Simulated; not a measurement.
# Be2H (doublet): wave-function methods side by side at distance Be1–H3 = 1.184 Å, cc-pVDZ

How much of the correlation energy of Be2H (doublet) does each wave-function method recover here?

The runs use an electronic-structure code, Gaussian basis; cc-pVDZ, core rule «outside noble gas», up to 2 orbitals frozen.

The runs, in order: UHF; CCSD(T) on ROHF; CCSD(T) on UHF; BCCD(T) on ROHF; CISD as a restricted active space (open shells left free, so some higher excitations enter); CCSDT(Q) on ROHF; CCSDT(Q) on UHF; CASSCF and MRCISD+Q, 3 electrons in 3 orbitals; CASSCF and NEVPT2, 3 electrons in 3 orbitals; CASSCF and MRCISD+Q, 5 electrons in 9 orbitals; CASSCF and NEVPT4(SD), 5 electrons in 9 orbitals; CASSCF and NEVPT2, 5 electrons in 9 orbitals; Full CI.

16 further runs of the same task are left out: 3 for a known fault of the program, 10 that didn't finish, 3 set aside as unsound or not needed. Runs told in other sessions of the task aren't counted.

### 1 The geometry

The geometry derives from a PBE0/def2-TZVP stationary point (not a proven minimum). One bond is set to the value named and the two fragments are kept rigid.

3 atoms, charge 0, spin multiplicity 2.

Atoms are counted from 1 here; the program's logs count them from 0.

Bond lengths: Be1–H3 1.184 Å.

In the tables R marks a restricted open-shell determinant and U an unrestricted one; 'valence' is the active space of 5 electrons in 9 orbitals; 'pair' is the active space of 3 electrons in 3 orbitals; energies count from the table's Hartree-Fock row.

### 2 UHF

in.yaml reads:

```yaml
crystal:
  periodic: [false, false, false]
  atoms:
    - {symbol: Be, position_ang: [0.000000, 0.000000, 0.321430]}
    - {symbol: Be, position_ang: [0.000000, 0.000000, -1.826859]}
    - {symbol: H, position_ang: [0.000000, 0.000000, 1.505430]}
basis:
  gaussian: {orbitals: cc-pVDZ}
magnetization: {spin_polarized: true, initial_magnetization: 1}
hamiltonian: {xc: hf}
output: {orbitals: {seedname: orbitals}}
```

On the command line:

```sh
> dft run in.yaml --threads 1 --pin off --events-out ev --progress --plain --max-ram 2393MiB
```

The log of the run:

```text
Functional definition: HF
  name "HF"
  cite "Fock, Z. Phys. 61, 126 (1930) doi:10.1007/BF01340294"
  parent pbe
  exchange = exact_x
  correlation = 0
370 factors; their error is unknown
mean field evaluation 1: about -808.4205 eV, gradient 6.9e0 eV
mean field evaluation 2: about -809.3621 eV, gradient 3.1e0 eV
mean field evaluation 4: about -809.7092 eV, gradient 5.0e-1 eV
mean field evaluation 8: about -809.7070 eV, gradient 6.2e-2 eV
mean field evaluation 16: about -809.2108 eV, gradient 2.2e0 eV
mean field evaluation 32: about -804.5704 eV, gradient 1.1e1 eV
mean field evaluation 64: about -809.7071 eV, gradient 2.5e-5 eV
mean field -809.70706241 eV, -29.7561857046 hartree, gradient 2.5e-5 eV, S^2 0.755967; 0 other end points of the search recorded, 0 dependent functions left out
reference -809.70706241 eV, -29.7561857046 hartree; 5, 4 occupied and 28, 29 virtual orbitals, 370 factors
Total energy: -809.70706241 eV, -29.7561857046 hartree
```

Run time: 0.18 s. Hardware: 1 thread of Arm Neoverse V1, shared host.

From the report: ⟨S²⟩ of the determinant 0.756 (pure doublet: 0.75).

### 3 CCSD(T) on ROHF

Changes to in.yaml since step 2:

```diff
@@ -8,4 +8,4 @@
   gaussian: {orbitals: cc-pVDZ}
-magnetization: {spin_polarized: true, initial_magnetization: 1}
-hamiltonian: {xc: hf}
-output: {orbitals: {seedname: orbitals}}
+magnetization: {spin_polarized: false, initial_magnetization: 1}
+correlation: {method: ccsd_t, electrons: outside_noble_gas}
+output: {forces: true}
```

The command is unchanged.

The log of the run (excerpt; [...] marks lines left out):

```text
Functional definition: HF
  name "HF"
  cite "Fock, Z. Phys. 61, 126 (1930) doi:10.1007/BF01340294"
  parent pbe
[...]
304 factors; integrals over basis functions are off by at most 1.0e-3 eV
[...]
mean field -809.67995555 eV, -29.7551895455 hartree, gradient 1.9e-6 eV, S^2 0.750000; 4 other end points of the search recorded, 0 dependent functions left out
[...]
determinant -809.67995555 eV, -29.7551895455 hartree, with singles and doubles -811.89182066 eV, -29.8364740893 hartree
determinant -808.29937918 eV, -29.7044542999 hartree, with singles and doubles -810.79161220 eV, -29.7960421742 hartree
2 core orbitals not correlated: weight in the atoms' cores, before any rotation towards them, 1.000 or more for the frozen orbitals, at most 0.000 for the correlated occupied ones
reference -809.67995555 eV, -29.7551895455 hartree; 3, 2 occupied and 28, 29 virtual orbitals, 304 factors
second order -1.53483032 eV of doubles, -0.01222787 eV of singles
cycle   1  -2.17337413 eV  change   -7.2e-2 eV  update   2.1e-2
[...]
cycle  12  -2.18423171 eV  change   -2.8e-7 eV  update   5.4e-7
perturbative correction -0.03824828 eV, -0.0014055985 hartree
[...]
Total energy: -811.90243554 eV, -29.8368641789 hartree
Atom 0 at     0.000000     0.000000     0.321430 Å, force    -0.000000    -0.000000    -3.442996 eV/Å
Atom 1 at     0.000000     0.000000    -1.826859 Å, force     0.000000    -0.000000    -0.038083 eV/Å
Atom 2 at     0.000000     0.000000     1.505430 Å, force    -0.000000     0.000000     3.481079 eV/Å
Dipole moment:     0.000000     0.000000     0.109430 e Å
```

Wall time 1.2 s (1 thread of Arm Neoverse V1, shared host).

From the report: correlation -2.2225 eV; T1 0.026; largest double amplitude 0.08.

### 4 CCSD(T) on UHF

Changes to in.yaml since step 3:

```diff
@@ -8,3 +8,3 @@
   gaussian: {orbitals: cc-pVDZ}
-magnetization: {spin_polarized: false, initial_magnetization: 1}
+magnetization: {spin_polarized: true, initial_magnetization: 1}
 correlation: {method: ccsd_t, electrons: outside_noble_gas}
```

Same command.

The log of the run (excerpt; [...] marks lines left out):

```text
Functional definition: HF
  name "HF"
  cite "Fock, Z. Phys. 61, 126 (1930) doi:10.1007/BF01340294"
  parent pbe
[...]
304 factors; integrals over basis functions are off by at most 1.0e-3 eV
[...]
mean field -809.70700668 eV, -29.7561836562 hartree, gradient 2.1e-6 eV, S^2 0.755967; 5 other end points of the search recorded, 0 dependent functions left out
determinant -809.70700668 eV, -29.7561836562 hartree, with singles and doubles -811.89904607 eV, -29.8367396183 hartree
determinant -808.48265057 eV, -29.7111893991 hartree, with singles and doubles -810.73959878 eV, -29.7941307163 hartree
2 core orbitals not correlated: weight in the atoms' cores, before any rotation towards them, 1.000 or more for the frozen orbitals, at most 0.000 for the correlated occupied ones
reference -809.70700668 eV, -29.7561836562 hartree; 3, 2 occupied and 28, 29 virtual orbitals, 304 factors
second order -1.52948235 eV of doubles, -0.00000000 eV of singles
cycle   1  -2.15219590 eV  change   -7.3e-2 eV  update   2.0e-2
[...]
cycle  13  -2.15987012 eV  change    3.4e-8 eV  update   2.6e-7
perturbative correction -0.03631341 eV, -0.0013344934 hartree
[...]
Total energy: -811.90319021 eV, -29.8368919125 hartree
Atom 0 at     0.000000     0.000000     0.321430 Å, force    -0.000000    -0.000000    -3.440982 eV/Å
Atom 1 at     0.000000     0.000000    -1.826859 Å, force     0.000000     0.000000    -0.039957 eV/Å
Atom 2 at     0.000000     0.000000     1.505430 Å, force     0.000000    -0.000000     3.480939 eV/Å
Dipole moment:    -0.000000    -0.000000     0.109705 e Å
```

Run time: 1.1 s. Hardware: 1 thread of Arm Neoverse V1, shared host.

From the report: ⟨S²⟩ of the determinant 0.756 (pure doublet: 0.75); correlation -2.1962 eV; T1 0.017; largest double amplitude 0.08.

### 5 BCCD(T) on ROHF

Changes to in.yaml since step 4:

```diff
@@ -8,4 +8,3 @@
   gaussian: {orbitals: cc-pVDZ}
-magnetization: {spin_polarized: true, initial_magnetization: 1}
-correlation: {method: ccsd_t, electrons: outside_noble_gas}
-output: {forces: true}
+magnetization: {spin_polarized: false, initial_magnetization: 1}
+correlation: {method: bccd_t, electrons: outside_noble_gas}
```

Same command.

The log of the run (excerpt; [...] marks lines left out):

```text
Functional definition: HF
  name "HF"
  cite "Fock, Z. Phys. 61, 126 (1930) doi:10.1007/BF01340294"
  parent pbe
[...]
304 factors; integrals over basis functions are off by at most 1.0e-3 eV
[...]
mean field -809.67995555 eV, -29.7551895455 hartree, gradient 1.9e-6 eV, S^2 0.750000; 4 other end points of the search recorded, 0 dependent functions left out
[...]
determinant -809.67995555 eV, -29.7551895455 hartree, with singles and doubles -811.89182066 eV, -29.8364740893 hartree
determinant -808.29937918 eV, -29.7044542999 hartree, with singles and doubles -810.79161220 eV, -29.7960421742 hartree
2 core orbitals not correlated: weight in the atoms' cores, before any rotation towards them, 1.000 or more for the frozen orbitals, at most 0.000 for the correlated occupied ones
reference -809.67995555 eV, -29.7551895455 hartree; 3, 2 occupied and 28, 29 virtual orbitals, 304 factors
second order -1.53483032 eV of doubles, -0.01222787 eV of singles
cycle   1  -2.17986734 eV  change   -7.8e-2 eV  update   2.1e-2
[...]
cycle  10  -2.18644723 eV  change    1.3e-6 eV  update   4.7e-6
perturbative correction -0.03681408 eV, -0.0013528926 hartree
Total energy: -811.90321686 eV, -29.8368928917 hartree
```

Wall time 0.78 s (1 thread of Arm Neoverse V1, shared host).

From the report: correlation -2.2233 eV; largest double amplitude 0.08.

### 6 CISD as a restricted active space (open shells left free, so some higher excitations enter)

Changes to in.yaml since step 5:

```diff
@@ -9,2 +9,2 @@
 magnetization: {spin_polarized: false, initial_magnetization: 1}
-correlation: {method: bccd_t, electrons: outside_noble_gas}
+correlation: {active_space: {ras: {orbitals: [2, 1, 28], electrons: 5, max_holes: 2, max_particles: 2}, fixed_orbitals: true}}
```

Same command.

The log of the run:

```text
Functional definition: HF
  name "HF"
  cite "Fock, Z. Phys. 61, 126 (1930) doi:10.1007/BF01340294"
  parent pbe
  exchange = exact_x
  correlation = 0
304 factors; integrals over basis functions are off by at most 1.0e-3 eV
mean field evaluation 1: about -808.3440 eV, gradient 7.9e0 eV
mean field evaluation 2: about -808.3955 eV, gradient 8.1e0 eV
mean field evaluation 4: about -809.6381 eV, gradient 1.1e0 eV
mean field evaluation 8: about -809.6800 eV, gradient 2.5e-4 eV
mean field evaluation 16: about -809.6785 eV, gradient 2.8e-1 eV
mean field -809.67995555 eV, -29.7551895455 hartree, gradient 1.9e-6 eV, S^2 0.750000; 3 other end points of the search recorded, 0 dependent functions left out
reference -809.67995555 eV, -29.7551895455 hartree; 5, 4 occupied and 28, 29 virtual orbitals, 304 factors
state -811.79113295 eV, -29.8327738841 hartree
Total energy: -811.79113295 eV, -29.8327738841 hartree
```

It took 0.67 s on 1 thread of Arm Neoverse V1, shared host.

From the report: 2,741 determinants.

### 7 CCSDT(Q) on ROHF

Changes to in.yaml since step 6:

```diff
@@ -9,2 +9,2 @@
 magnetization: {spin_polarized: false, initial_magnetization: 1}
-correlation: {active_space: {ras: {orbitals: [2, 1, 28], electrons: 5, max_holes: 2, max_particles: 2}, fixed_orbitals: true}}
+correlation: {method: ccsdt_q, electrons: outside_noble_gas}
```

Launched as before.

The log of the run (excerpt; [...] marks lines left out):

```text
Functional definition: HF
  name "HF"
  cite "Fock, Z. Phys. 61, 126 (1930) doi:10.1007/BF01340294"
  parent pbe
[...]
567 factors; integrals over basis functions are off by at most 1.4e-7 eV
[...]
mean field -809.68000384 eV, -29.7551913202 hartree, gradient 2.4e-6 eV, S^2 0.750000; 4 other end points of the search recorded, 0 dependent functions left out
[...]
determinant -809.68000384 eV, -29.7551913202 hartree, with singles and doubles -811.89189517 eV, -29.8364768275 hartree
determinant -808.29944390 eV, -29.7044566782 hartree, with singles and doubles -810.79170517 eV, -29.7960455906 hartree
2 core orbitals not correlated: weight in the atoms' cores, before any rotation towards them, 1.000 or more for the frozen orbitals, at most 0.000 for the correlated occupied ones
reference -809.68000384 eV, -29.7551913202 hartree; 3, 2 occupied and 28, 29 virtual orbitals, 567 factors
second order -1.53485663 eV of doubles, -0.01222789 eV of singles
cycle   1  -1.95510281 eV  change   -4.1e-1 eV  update   6.5e-2
[...]
cycle  15  -2.23837100 eV  change    9.8e-8 eV  update   3.9e-7
perturbative correction -0.00105172 eV, -0.0000386501 hartree
Total energy: -811.91942656 eV, -29.8374885873 hartree
```

Wall time 3 s (1 thread of Arm Neoverse V1, shared host).

From the report: correlation -2.2394 eV; T1 0.028; largest double amplitude 0.08.

### 8 CCSDT(Q) on UHF

Changes to in.yaml since step 7:

```diff
@@ -8,3 +8,3 @@
   gaussian: {orbitals: cc-pVDZ}
-magnetization: {spin_polarized: false, initial_magnetization: 1}
+magnetization: {spin_polarized: true, initial_magnetization: 1}
 correlation: {method: ccsdt_q, electrons: outside_noble_gas}
```

The command is unchanged.

The log of the run (excerpt; [...] marks lines left out):

```text
Functional definition: HF
  name "HF"
  cite "Fock, Z. Phys. 61, 126 (1930) doi:10.1007/BF01340294"
  parent pbe
[...]
567 factors; integrals over basis functions are off by at most 1.4e-7 eV
[...]
mean field -809.70705513 eV, -29.7561854369 hartree, gradient 9.4e-7 eV, S^2 0.755967; 5 other end points of the search recorded, 0 dependent functions left out
determinant -809.70705513 eV, -29.7561854369 hartree, with singles and doubles -811.89912108 eV, -29.8367423747 hartree
determinant -808.48272891 eV, -29.7111922783 hartree, with singles and doubles -810.73971205 eV, -29.7941348787 hartree
2 core orbitals not correlated: weight in the atoms' cores, before any rotation towards them, 1.000 or more for the frozen orbitals, at most 0.000 for the correlated occupied ones
reference -809.70705513 eV, -29.7561854369 hartree; 3, 2 occupied and 28, 29 virtual orbitals, 567 factors
second order -1.52950917 eV of doubles, -0.00000000 eV of singles
cycle   1  -1.93590334 eV  change   -4.1e-1 eV  update   6.4e-2
[...]
cycle  15  -2.21148279 eV  change    1.8e-7 eV  update   3.6e-7
perturbative correction -0.00100652 eV, -0.0000369889 hartree
Total energy: -811.91954444 eV, -29.8374929195 hartree
```

Run time: 2.9 s. Hardware: 1 thread of Arm Neoverse V1, shared host.

From the report: ⟨S²⟩ of the determinant 0.756 (pure doublet: 0.75); correlation -2.2125 eV; T1 0.018; largest double amplitude 0.08.

(Continued in part 2 of 2.)
